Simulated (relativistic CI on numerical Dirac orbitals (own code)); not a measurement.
**Cm XV (Cm¹⁴⁺): levels and lines**

Aim: the low levels of Cm¹⁴⁺, their labels and the strongest lines; further runs change one setting each.

Program: relativistic CI on numerical Dirac orbitals (own code) version 4. Level of theory: Dirac-Coulomb-Breit CI, KLI orbitals optimised for each configuration, model QED (radiative potential, 1s self-energy scaled to tabulated hydrogen-like ionisation energies). These are calculated values, not measurements, unless marked.

## 1. Starting point

- ion: Cm¹⁴⁺ (Cm XV)
- nuclear charge: 96
- electrons: 82
- isotope: A = 247
- first configuration typed: [Xe] 4f14 5d10 5f 6s2 6p

Outer shells as boxes (Hund's rule):

first configuration typed
```
[Xe] core
4f [↑↓][↑↓][↑↓][↑↓][↑↓][↑↓][↑↓]
5d [↑↓][↑↓][↑↓][↑↓][↑↓]
5f [↑ ][  ][  ][  ][  ][  ][  ]
6s [↑↓]
6p [↑ ][  ][  ]
```

## 2. Base run

Input settings:

```ini
atom Cm  Z=96  charge=14  electrons=82
nucleus A=247  rms_radius_fm=5.8153
hamiltonian dirac-coulomb  breit=on  qed=on  c_scale=1
orbitals kli  potential=per-configuration
slater_scale 1
correlation none
mixing on
configurations
  [Xe] 4f14 5d10 5f 6s2 6p
  [Xe] 4f14 5d10 6s2 6p2
  [Xe] 4f14 5d10 5f2 6s2
  [Xe] 4f14 5d10 5f 6s 6p2
  [Xe] 4f14 5d10 5f 6s2 6d
  [Xe] 4f14 5d10 5f3 6s
  [Xe] 4f14 5d10 6s 6p3
  [Xe] 4f14 5d10 5f2 6s 6p
  [Xe] 4f14 5d10 6s2 6p 6d
  [Xe] 4f14 5d10 5f 6s 6p 6d
  [Xe] 4f14 5d10 5f 6s2 6f
  [Xe] 4f14 5d10 5f2 6p2
  [Xe] 4f14 5d10 5g 6s2 6p
  [Xe] 4f14 5d10 5f3 6p
  [Xe] 4f14 5d10 5f4
  [Xe] 4f14 5d10 5f3 6d
  [Xe] 4f14 5d10 5f 6p3
  [Xe] 4f14 5d10 6p4
  [Xe] 4f14 5d10 6p3 6d
  [Xe] 4f14 5d10 5f2 6s 6d
end
```

Launch:

```sh
> python run_levels.py task.json out
```

One command runs all members of the session, one after another, from task.json.

From the run's result record (rounded, not every field):

```text
status: converged
levels [i, E_cm, J2, conf, term, w_term, jj, w_jj, g, tau_s]:
  - [0, 0, 0, "6s2 6p2", "3P", 0.7031, "6p1/2^2", 0.9832, "-", "-"]
  - [1, 47861.738, 6, "5f 6s2 6p", "3G", 0.7048, "5f5/2 6p1/2", 0.9906, 0.8296, "-"]
  - [2, 56620.9, 4, "5f 6s2 6p", "3F", 0.4974, "5f5/2 6p1/2", 0.9649, 0.8634, 0.08066]
  - [3, 67594.236, 6, "5f 6s2 6p", "3D", 0.481, "5f7/2 6p1/2", 0.9838, 1.185, 0.05256]
  - [4, 69959.041, 8, "5f 6s2 6p", "3G", 0.4195, "5f7/2 6p1/2", 0.9619, 1.09, 0.007917]
  - [5, 115962.78, 8, "5f2 6s2", "3H", 0.8787, "5f5/2^2", 0.9445, 0.8227, 0.01077]
  - [6, 125851.01, 4, "5f2 6s2", "3F", 0.8384, "5f5/2^2", 0.8408, 0.7201, 0.009089]
  - [7, 129013.15, 10, "5f2 6s2", "3H", 0.9885, "5f5/2 5f7/2", 0.9885, 1.032, 0.01373]
  - [8, 135593.94, 6, "5f2 6s2", "3F", 0.9807, "5f5/2 5f7/2", 0.9807, 1.082, 0.006045]
  - [9, 136269.25, 8, "5f2 6s2", "1G", 0.4569, "5f5/2 5f7/2", 0.9325, 1.091, 0.003175]
  - [10, 140208.52, 12, "5f2 6s2", "3H", 0.9202, "5f7/2^2", 0.6228, 1.154, 0.02393]
  - [11, 149214.81, 4, "5f2 6s2", "1D", 0.4902, "5f5/2 5f7/2", 0.721, 1.123, 0.001702]
  - [12, 150060.84, 8, "5f2 6s2", "3F", 0.5516, "5f7/2^2", 0.9774, 1.135, 0.002289]
  - [13, 153162.15, 0, "5f2 6s2", "3P", 0.9112, "5f5/2^2", 0.8017, "-", 0.003208]
  - [14, 153857.57, 2, "5f2 6s2", "3P", 0.6794, "5f5/2 5f7/2", 0.6794, 1.5, 6.186e-05]
  - [15, 160448.1, 12, "5f2 6s2", "1I", 0.9194, "5f5/2 5f7/2", 0.6222, 1.01, 0.007767]
  - [16, 168666.71, 4, "5f2 6s2", "3P", 0.6634, "5f7/2^2", 0.8669, 1.328, 0.003351]
  - [17, 169104.07, 2, "6s2 6p2", "3P", 0.685, "6p1/2 6p3/2", 0.685, 1.5, 2.719e-05]
  - [18, 176789.45, 4, "6s2 6p2", "1D", 0.5352, "6p1/2 6p3/2", 0.8593, 1.158, 8.259e-05]
  - [19, 203684.35, 0, "5f2 6s2", "1S", 0.8965, "5f7/2^2", 0.7965, "-", 0.0008838]
  - [20, 217196.99, 6, "5f 6s2 6p", "3F", 0.3968, "5f5/2 6p3/2", 0.9635, 0.9697, 1.977e-05]
  - [21, 226983.23, 8, "5f 6s2 6p", "3G", 0.5118, "5f5/2 6p3/2", 0.6683, 1.127, 1.915e-05]
  - [22, 227485.39, 4, "5f 6s2 6p", "3D", 0.4878, "5f5/2 6p3/2", 0.9515, 0.9499, 1.881e-05]
  - [23, 233775.83, 2, "5f 6s2 6p", "3D", 0.9851, "5f5/2 6p3/2", 0.9851, 0.4974, 1.727e-05]
  - [24, 237742.59, 6, "5f 6s2 6p", "3D", 0.4835, "5f7/2 6p3/2", 0.9622, 1.177, 1.894e-05]
  - [25, 239130.06, 10, "5f 6s2 6p", "3G", 0.9857, "5f7/2 6p3/2", 0.9857, 1.199, 1.923e-05]
  - [26, 243948.26, 8, "5f 6s2 6p", "1G", 0.6427, "5f7/2 6p3/2", 0.662, 1.078, 1.822e-05]
  - [27, 257224.37, 4, "5f 6s2 6p", "1D", 0.6052, "5f7/2 6p3/2", 0.9364, 1.05, 1.576e-05]
  - [28, 258024.2, 4, "5f 6s 6p2", "5G*", 0.4309, "5f5/2 6s 6p1/2^2", 0.908, 0.6004, 2.589e-10]
  - [29, 262268.19, 6, "5f 6s 6p2", "3F*", 0.2602, "5f5/2 6s 6p1/2^2", 0.8321, 1.102, 2.517e-10]
  - [30, 276937.1, 8, "5f 6s 6p2", "3F*", 0.2874, "5f7/2 6s 6p1/2^2", 0.8984, 1.285, 2.634e-10]
  - [31, 289296.68, 6, "5f 6s 6p2", "3G*", 0.3266, "5f7/2 6s 6p1/2^2", 0.8052, 0.9817, 1.985e-10]
  - [32, 290375.96, 8, "5f2 6s 6p", "5I*", 0.6126, "5f5/2^2 6s 6p1/2", 0.9286, 0.7059, 2.791e-09]
  - [33, 302468.57, 4, "5f2 6s 6p", "5G*", 0.5892, "5f5/2^2 6s 6p1/2", 0.7734, 0.5655, 3.588e-09]
  - [34, 304243.03, 10, "5f2 6s 6p", "5I*", 0.5519, "5f5/2 5f7/2 6s 6p1/2", 0.5971, 0.9708, 1.285e-09]
  - "... 165 more rows left out ..."
lines, the strongest and those to the lowest levels [upper, lower, type, S_au, A_per_s, branching]:
  - [4, 1, "M1", 3.905, 126.3, 0.9996]
  - [5, 1, "E2", 2.635, 48.03, 0.5174]
  - [5, 1, "M1", 0.02959, 28.01, 0.3017]
  - [6, 2, "E2", 1.795, 63.96, 0.5813]
  - [8, 1, "M1", 0.017, 44.22, 0.2673]
  - [8, 2, "M1", 0.02283, 43.33, 0.2619]
  - [9, 1, "M1", 0.1151, 238.3, 0.7564]
  - [11, 0, "E2", 0.2333, 386.5, 0.6578]
  - [12, 1, "M1", 0.03034, 97.05, 0.2221]
  - [13, 2, "E2", 0.3308, 310.7, 0.9965]
  - [14, 0, "M1", 0.4916, 1.61e+04, 0.9958]
  - [16, 2, "M1", 0.004824, 36.61, 0.1227]
  - [17, 0, "M1", 0.8199, 3.565e+04, 0.9692]
  - [179, 1, "E1", 1.171, 1.805e+10, 0.8703]
  - [186, 1, "E1", 1.335, 3.984e+10, 0.7148]
  - [189, 2, "E1", 2.031, 4.161e+10, 0.6044]
  - [194, 3, "E1", 1.187, 2.332e+10, 0.5473]
  - [195, 4, "E1", 3.005, 3.733e+10, 0.8972]
n_levels_all: 1819
total_energy [Ha]: -31197.734145
configurations [conf, odd, states, E_av_cm, breit_Ha, qed_Ha, corr_Ha]:
  - ["5f 6s2 6p", 0, 84, 185656, 43.96, 31.23, "-"]
  - ["6s2 6p2", 0, 15, 235617, 43.97, 31.24, "-"]
  - ["5f2 6s2", 0, 91, 149537, 43.94, 31.23, "-"]
  - ["5f 6s 6p2", 1, 420, 511270, 43.96, 31.22, "-"]
  - ["5f 6s2 6d", 1, 140, 592912, 43.95, 31.23, "-"]
  - ["5f3 6s", 1, 728, 423305, 43.93, 31.22, "-"]
  - ["6s 6p3", 1, 40, 576040, 43.97, 31.23, "-"]
  - ["5f2 6s 6p", 1, 1092, 460506, 43.94, 31.22, "-"]
  - ["6s2 6p 6d", 1, 60, 645872, 43.96, 31.23, "-"]
  - ["5f 6s 6p 6d", 0, 1680, 907791, 43.95, 31.22, "-"]
  - ["5f 6s2 6f", 0, 196, 967539, 43.95, 31.23, "-"]
  - ["5f2 6p2", 0, 1365, 800457, 43.95, 31.21, "-"]
  - ["6s2 6p 5g", 1, 108, 1.02604e+06, 43.96, 31.23, "-"]
  - ["5f3 6p", 0, 2184, 748656, 43.93, 31.21, "-"]
  - "... 6 more rows left out ..."
radial 5f 6s2 6p [Ha, bohr]: {"<r^-3>(5f)": 13.883, "<r^1>(5f)": 0.93593, "<r^2>(5f)": 0.99931, "<r^4>(5f)": 1.5227, "<r^6>(5f)": 3.2627, "zeta(5f)": 0.019931, "<r^-3>(6p)": 213.38, "<r^1>(6p)": 1.3186, "<r^2>(6p)": 1.9305, "<r^4>(6p)": 5.0449, "F2(5f,6p)": 0.34593, "G2(5f,6p)": 0.18088, "G4(5f,6p)": 0.14624, "zeta(6p)": 0.52841}
radial 6s2 6p2 [Ha, bohr]: {"<r^-3>(6p)": 216.5, "<r^1>(6p)": 1.3112, "<r^2>(6p)": 1.909, "<r^4>(6p)": 4.9309, "F2(6p,6p)": 0.37329, "zeta(6p)": 0.5374}
```

Wall time 2.6 s (1 thread of Arm Neoverse V2, shared host).

Lowest levels:

| level | energy (cm⁻¹) | LS purity (%) | jj purity (%) | radiative lifetime (s) |
| --- | --- | --- | --- | --- |
| 6p2 [6p1/2^2] J=0 | 0.0 | 70 | 98 | - |
| 5f 6s2 6p [5f5/2 6p1/2] J=3 | 47862 | 70 | 99 | - |
| 5f 6s2 6p [5f5/2 6p1/2] J=2 | 56621 | 50 | 96 | 0.081 |
| 5f 6s2 6p [5f7/2 6p1/2] J=3 | 67594 | 48 | 98 | 0.053 |
| 5f 6s2 6p [5f7/2 6p1/2] J=4 | 69959 | 42 | 96 | 0.0079 |
| 5f2 6s2 3H4 | 115963 | 88 | 94 | 0.011 |
| 5f2 6s2 3F2 | 125851 | 84 | 84 | 0.0091 |
| 5f2 6s2 3H5 | 129013 | 99 | 99 | 0.014 |
| 5f2 6s2 3F3 | 135594 | 98 | 98 | 0.006 |
| 5f2 6s2 [5f5/2 5f7/2] J=4 | 136269 | 46 | 93 | 0.0032 |
| 5f2 6s2 3H6 | 140209 | 92 | 62 | 0.024 |
| 5f2 6s2 [5f5/2 5f7/2] J=2 | 149215 | 49 | 72 | 0.0017 |
| 5f2 6s2 [5f7/2^2] J=4 | 150061 | 55 | 98 | 0.0023 |
| 5f2 6s2 3P0 | 153162 | 91 | 80 | 0.0032 |

Where the configurations lie:

| configuration | levels among the lowest 60 | parity | lowest (cm⁻¹) | highest (cm⁻¹) |
| --- | --- | --- | --- | --- |
| 6p2 | 3 | even | 0.0 | 176789 |
| 5f 6s2 6p | 12 | even | 47862 | 257224 |
| 5f2 6s2 | 13 | even | 115963 | 203684 |
| 5f 6s 6p2 | 4 | odd | 258024 | 289297 |
| 5f2 6s 6p | 28 | odd | 290376 | 346988 |

The strongest allowed lines among the lowest 200 of 1819 levels, ranked by gA:

```csv
upper,lower,wavelength (nm),A (1/s)
5f 6s 6p2 [5f7/2 6s 6p1/2 6p3/2] J=5° (iv),5f 6s2 6p [5f7/2 6p1/2] J=4,24.57,3.73e+10
5f 6s 6p2 [5f5/2 6s 6p1/2 6p3/2] J=3° (iii),5f 6s2 6p [5f5/2 6p1/2] J=2,24.18,4.16e+10
5f 6s 6p2 [5f5/2 6s 6p1/2 6p3/2] J=2° (iv),5f 6s2 6p [5f5/2 6p1/2] J=3,23.86,3.98e+10
5f 6s 6p2 [5f7/2 6s 6p1/2 6p3/2] J=3° (ii),5f 6s2 6p [5f7/2 6p1/2] J=3,24.52,2.33e+10
5f 6s 6p2 [5f5/2 6s 6p1/2 6p3/2] J=4° (iii),5f 6s2 6p [5f5/2 6p1/2] J=3,24.44,1.81e+10
5f 6s 6p2 [5f7/2 6s 6p1/2 6p3/2] J=4° (ii),5f 6s2 6p [5f7/2 6p1/2] J=3,24.73,1.65e+10
5f 6s 6p2 [5f5/2 6s 6p1/2 6p3/2] J=1° (iv),5f 6s2 6p [5f5/2 6p1/2] J=2,24.05,3.9e+10
5f 6s 6p2 1D°2 + 3D°,5f 6s2 6p [5f5/2 6p1/2] J=2,24.52,2.32e+10
5f 6s 6p2 [5f5/2 6s 6p1/2 6p3/2] J=3° (iii),5f 6s2 6p [5f5/2 6p1/2] J=3,23.67,1.37e+10
5f3 6s 3G°3 (iv),5f 6s2 6p [5f5/2 6p1/2] J=3,24.56,1.26e+10
```

(Continued in part 2 of 2.)
